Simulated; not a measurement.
# AlInSb2: a line through an energy map, part 2 of 2

Aim: follow the energy of AlInSb2 (P-4m2, No. 115; 4 atoms in the cell) along one coordinate, lattice constant c, with the other held at lattice constant a (and b) = 4.311 Å.

DFT PBE, scalar-relativistic, plane waves, PAW. The steps go on from the part before.

### 6 Grid point (4.311 Å, 6.431 Å)

Input file input.yaml:

```yaml
crystal:
  lattice:
    - [4.3114, 0.0, 0.0]
    - [0.0, 4.3114, 0.0]
    - [0.0, 0.0, 6.4307107337]
  atoms:
    - { symbol: Al, position: [0.0, 0.0, 0.0] }
    - { symbol: In, position: [0.5, 0.5, 0.5] }
    - { symbol: Sb, position: [0.0, 0.5, 0.2323865169] }
    - { symbol: Sb, position: [0.5, 0.0, 0.7676134831] }
basis:
  ecutwfc: 420
kpoints:
  mp_grid: { grid: [8, 8, 6] }
hamiltonian:
  xc: pbe
scf:
  occupations: { method: gaussian, width: 0.03 }
output:
  forces: true
  stress: true
  eigenvalues: true
```

The run is started by

```sh
$ dft run input.yaml --threads 1 --pin off --max-ram 2048MiB --backend cpu --events-out ev --progress --plain --runs-dir out
```

What it wrote (excerpt; [...] marks lines left out):

```text
Warning: RAYON_NUM_THREADS=1 ignored (pool sized by the plan → 1); use --threads N
[...]
Pseudopotentials: kind: paw
Pseudopotential: Al, paw, valence charge 3, recommended cutoff 420 eV (normal), Al.paw
Pseudopotential: In, paw, valence charge 13, recommended cutoff 420 eV (normal), In.paw
Pseudopotential: Sb, paw, valence charge 15, recommended cutoff 420 eV (normal), Sb.paw
Functional definition: PBE
[...]
Crystal: 4 atoms, lattice volume = 119.535 Å³
Basis set: ecut = 420 eV, 2309 PW (Γ), exchange–correlation on 60×60×90 points (8 copies of the dense FFT grid, shifted against one another)
Bands: 28, of which v1, the nominal top of the filled ones, is band 23 counted from 1 (22 counted from 0)
Symmetry: 8 space group operations
Space group: P-4m2 (ITA 115), of the structure as read, at distance tolerance 4.9e-5 Å
k-points: 60 of 384 (time reversal used)
[...]
SCF iter   1: F=—  HF=-19104.657229 eV  |F-HF|=—  |Δ(HF+E_count)|=         —  Δρ=1.54e-3  dr2=5.13e-3  ethr=1.77e-3  ⟨swp⟩=7.8  Hψ=8310  notcnv=0
[...]
SCF iter   7: F=-19104.654094 eV  HF=-19104.654094 eV  |F-HF|=2.32e-8  |Δ(HF+E_count)|=   9.38e-8  Δρ=8.47e-6  dr2=6.04e-8  ethr=2.17e-10  ⟨swp⟩=3.6  Hψ=7035  notcnv=0
[...]
SCF converged after 7 iterations
Free energy (F): -19104.654094 eV
[...]
E sigma→0 (E₀):  -19104.654094 eV
Fermi energy:    7.892736 eV
[...]
--- Forces (eV/Å), atoms counted from 1 ---
  atom   1  Al    -0.00000000     0.00000000     0.00000000
  atom   2  In    -0.00000000     0.00000000     0.00000000
  atom   3  Sb     0.00000000     0.00000000    -0.00562410
  atom   4  Sb     0.00000000     0.00000000     0.00562410
[...]
--- Stress (GPa, compression-positive) ---
        6.152551       0.000000      -0.000000
        0.000000       6.152551       0.000000
        0.000000       0.000000       4.319327
  P = ⅓ Tr σ = 5.5415 GPa (55.415 kbar)
--- Band table (eV; the first three rows and the last of 60) ---
[... band rows left out ...]
[...]
```

Wall time 8.7 s (1 thread of Intel Xeon 6975P-C (Granite Rapids), shared host); peak memory 0.49 GiB.

That is 57 meV/atom from the zero.

### 7 Point (4.311 Å, 6.817 Å)

Changes to input.yaml since step 6:

```diff
@@ -4,3 +4,3 @@
     - [0.0, 4.3114, 0.0]
-    - [0.0, 0.0, 6.4307107337]
+    - [0.0, 0.0, 6.8166]
   atoms:
```

The run is started by

```sh
$ dft run input.yaml --threads 1 --pin off --max-ram 2048MiB --backend cpu --events-out ev --progress --plain --runs-dir out
```

What it wrote (excerpt; [...] marks lines left out):

```text
Warning: RAYON_NUM_THREADS=1 ignored (pool sized by the plan → 1); use --threads N
[...]
[... 5 set-up lines as earlier in the session ...]
[...]
Crystal: 4 atoms, lattice volume = 126.708 Å³
Basis set: ecut = 420 eV, 2495 PW (Γ), exchange–correlation on 60×60×96 points (8 copies of the dense FFT grid, shifted against one another)
Bands: 28, of which v1, the nominal top of the filled ones, is band 23 counted from 1 (22 counted from 0)
[... 1 set-up line as earlier in the session ...]
Space group: P-4m2 (ITA 115), of the structure as read, at distance tolerance 5.0e-5 Å
k-points: 60 of 384 (time reversal used)
[...]
SCF iter   1: F=—  HF=-19104.729453 eV  |F-HF|=—  |Δ(HF+E_count)|=         —  Δρ=1.36e-3  dr2=4.32e-3  ethr=1.77e-3  ⟨swp⟩=7.8  Hψ=8111  notcnv=0
[...]
SCF iter   7: F=-19104.726024 eV  HF=-19104.726024 eV  |F-HF|=3.67e-8  |Δ(HF+E_count)|=   2.67e-7  Δρ=3.77e-6  dr2=2.11e-8  ethr=2.17e-10  ⟨swp⟩=7.3  Hψ=7696  notcnv=0
[...]
SCF converged after 7 iterations
Free energy (F): -19104.726024 eV
[...]
E sigma→0 (E₀):  -19104.726024 eV
Fermi energy:    7.121364 eV
[...]
--- Forces (eV/Å), atoms counted from 1 ---
  atom   1  Al    -0.00000000     0.00000000     0.00000000
  atom   2  In    -0.00000000     0.00000000     0.00000000
  atom   3  Sb     0.00000000     0.00000000     0.04658061
  atom   4  Sb     0.00000000     0.00000000    -0.04658061
[...]
--- Stress (GPa, compression-positive) ---
        3.424084       0.000000      -0.000000
        0.000000       3.424084       0.000000
       -0.000000       0.000000      -0.952844
  P = ⅓ Tr σ = 1.9651 GPa (19.651 kbar)
--- Band table (eV; the first three rows and the last of 60) ---
[... band rows left out ...]
[...]
```

Run time: 8.2 s. Hardware: 1 thread of Intel Xeon 6975P-C (Granite Rapids), shared host; peak memory 0.5 GiB.

That is 39 meV/atom from the zero.

### 8 Variant: mp_grid.grid [12, 12, 9]

Changes to input.yaml since step 7:

```diff
@@ -13,3 +13,3 @@
 kpoints:
-  mp_grid: { grid: [8, 8, 6] }
+  mp_grid: { grid: [12, 12, 9] }
 hamiltonian:
@@ -20,3 +20,3 @@
   forces: true
+  eigenvalues: true
   stress: true
-  eigenvalues: true
```

The run is started by

```sh
$ dft run input.yaml --threads 1 --pin off --max-ram 2048MiB --backend cpu --events-out ev --progress --plain --runs-dir out
```

What it wrote (excerpt; [...] marks lines left out):

```text
Warning: RAYON_NUM_THREADS=1 ignored (pool sized by the plan → 1); use --threads N
[...]
[... 5 set-up lines as earlier in the session ...]
[...]
Crystal: 4 atoms, lattice volume = 126.708 Å³
Basis set: ecut = 420 eV, 2495 PW (Γ), exchange–correlation on 60×60×96 points (8 copies of the dense FFT grid, shifted against one another)
Bands: 28, of which v1, the nominal top of the filled ones, is band 23 counted from 1 (22 counted from 0)
[... 2 set-up lines as earlier in the session ...]
k-points: 140 of 1296 (time reversal used)
[...]
SCF iter   1: F=—  HF=-19104.734489 eV  |F-HF|=—  |Δ(HF+E_count)|=         —  Δρ=1.39e-3  dr2=4.58e-3  ethr=1.77e-3  ⟨swp⟩=7.7  Hψ=18950  notcnv=0
[...]
SCF iter   7: F=-19104.731050 eV  HF=-19104.731050 eV  |F-HF|=4.28e-8  |Δ(HF+E_count)|=   2.78e-7  Δρ=3.78e-6  dr2=2.16e-8  ethr=2.17e-10  ⟨swp⟩=7.5  Hψ=18015  notcnv=0
[...]
SCF converged after 7 iterations
Free energy (F): -19104.731050 eV
[...]
E sigma→0 (E₀):  -19104.731050 eV
Fermi energy:    7.132103 eV
[...]
--- Forces (eV/Å), atoms counted from 1 ---
  atom   1  Al    -0.00000000     0.00000000     0.00000000
  atom   2  In    -0.00000000     0.00000000     0.00000000
  atom   3  Sb     0.00000000     0.00000000     0.04577754
  atom   4  Sb     0.00000000     0.00000000    -0.04577754
[...]
--- Stress (GPa, compression-positive) ---
        3.415452       0.000000      -0.000000
        0.000000       3.415452       0.000000
       -0.000000       0.000000      -0.896549
  P = ⅓ Tr σ = 1.9781 GPa (19.781 kbar)
--- Band table (eV; the first three rows and the last of 140) ---
[... band rows left out ...]
[...]
```

Run time: 20 s. Hardware: 1 thread of Intel Xeon 6975P-C (Granite Rapids), shared host; peak memory 0.67 GiB.

```
    run     ending  energy change  pressure (GPa)  gap (eV)  force (eV/Å)  cycles   time
 step 7  converged              0             2.0      0.22          0.05       7  8.2 s
variant  converged  -1.3 meV/atom             2.0      0.24          0.05       7   20 s
```

Changing the k-point mesh moves the energy by -1.3 meV/atom, and the gap on the mesh goes from 0.22 to 0.24 eV. The energy is not variational in the mesh, so the sign tells nothing. A gap read on a mesh depends on which points the mesh holds, and a coarse mesh shifts the density too. Cost: 20 s against 8.2 s.

### 9 Grid point (4.311 Å, 7.202 Å)

Changes to input.yaml since step 7:

```diff
@@ -4,3 +4,3 @@
     - [0.0, 4.3114, 0.0]
-    - [0.0, 0.0, 6.8166]
+    - [0.0, 0.0, 7.2024]
   atoms:
```

The run is started by

```sh
$ dft run input.yaml --threads 1 --pin off --max-ram 2048MiB --backend cpu --events-out ev --progress --plain --runs-dir out
```

What it wrote (excerpt; [...] marks lines left out):

```text
Warning: RAYON_NUM_THREADS=1 ignored (pool sized by the plan → 1); use --threads N
[...]
[... 5 set-up lines as earlier in the session ...]
[...]
Crystal: 4 atoms, lattice volume = 133.879 Å³
Basis set: ecut = 420 eV, 2585 PW (Γ), exchange–correlation on 60×60×100 points (8 copies of the dense FFT grid, shifted against one another)
Bands: 28, of which v1, the nominal top of the filled ones, is band 23 counted from 1 (22 counted from 0)
[... 1 set-up line as earlier in the session ...]
Space group: P-4m2 (ITA 115), of the structure as read, at distance tolerance 5.1e-5 Å
k-points: 60 of 384 (time reversal used)
[...]
SCF iter   1: F=—  HF=-19104.589552 eV  |F-HF|=—  |Δ(HF+E_count)|=         —  Δρ=1.15e-3  dr2=2.96e-3  ethr=1.77e-3  ⟨swp⟩=7.8  Hψ=8041  notcnv=0
[...]
SCF iter   6: F=-19104.587143 eV  HF=-19104.587143 eV  |F-HF|=8.43e-9  |Δ(HF+E_count)|=   2.59e-7  Δρ=4.84e-6  dr2=4.03e-8  ethr=2.17e-10  ⟨swp⟩=9.2  Hψ=8381  notcnv=0
[...]
SCF converged after 6 iterations
Free energy (F): -19104.587143 eV
[...]
E sigma→0 (E₀):  -19104.587009 eV
Entropy (-TS):   -0.000268 eV (-0.067 meV/atom)
Fermi energy:    6.491854 eV
[...]
--- Forces (eV/Å), atoms counted from 1 ---
  atom   1  Al    -0.00000000     0.00000000     0.00000000
  atom   2  In    -0.00000000     0.00000000     0.00000000
  atom   3  Sb     0.00000000     0.00000000     0.03032848
  atom   4  Sb     0.00000000     0.00000000    -0.03032848
[...]
--- Stress (GPa, compression-positive) ---
        1.671482       0.000000      -0.000000
        0.000000       1.671482       0.000000
       -0.000000       0.000000      -5.104581
  P = ⅓ Tr σ = -0.5872 GPa (-5.872 kbar)
--- Band table (eV; the first three rows and the last of 60) ---
[... band rows left out ...]
[...]
```

Wall time 8.5 s (1 thread of Intel Xeon 6975P-C (Granite Rapids), shared host); peak memory 0.5 GiB.

That is 74 meV/atom from the zero.

### 10 Results

The summary covers parts 1 to 2.

| lattice constant c (Å) | step | energy (meV/atom) | slope (meV/atom per Å) | pressure (GPa) | band gap on the k-mesh (eV) | largest force on an atom (eV/Å) |
| --- | --- | --- | --- | --- | --- | --- |
| 5.659 | 3 | 293 | −501 | 16.5 | 0.70 | 0.35 |
| 6.045 | 5 | 139 | −303 | 10.3 | 0.79 | 0.13 |
| 6.431 | 6 | 57 | −125 | 5.5 | 0.57 | 0.01 |
| 6.817 | 7 | 39 | 28 | 2.0 | 0.22 | 0.05 |
| 7.202 | 9 | 74 | 148 | −0.6 | 0.00 | 0.03 |

Energies count from the relaxed crystal. Slopes come from the forces (and the stress, where the cell changes), not from differences of energies.

```
                                                         run                                                       outcome
step 4, run with xc_grid 2, dispersion d3bj (against step 3)      -398.5 meV/atom; the pressure goes from 16.5 to 13.9 GPa
  step 8, run with mp_grid.grid [12, 12, 9] (against step 7)  -1.3 meV/atom; the gap on the mesh goes from 0.22 to 0.24 eV
```

What this shows: The lowest point of the line is at 6.817 Å, 39 meV/atom from the zero. A fit to energies and slopes at the lowest point and its two neighbours puts the minimum at 6.7413 Å, with a curvature of about 370 meV/atom per Å². The highest point computed, at 5.659 Å, lies 254 meV/atom above the lowest. The gap on the mesh reads zero on part of the line; semilocal functionals close small gaps early. This is one cut through a surface in two coordinates; the map's lowest point lies off it. With the other coordinates free, the energies away from the reference would be the same or lower. The gap on the mesh closes on part of the grid. These runs have no spin-orbit coupling; with Sb it would split and shift bands.
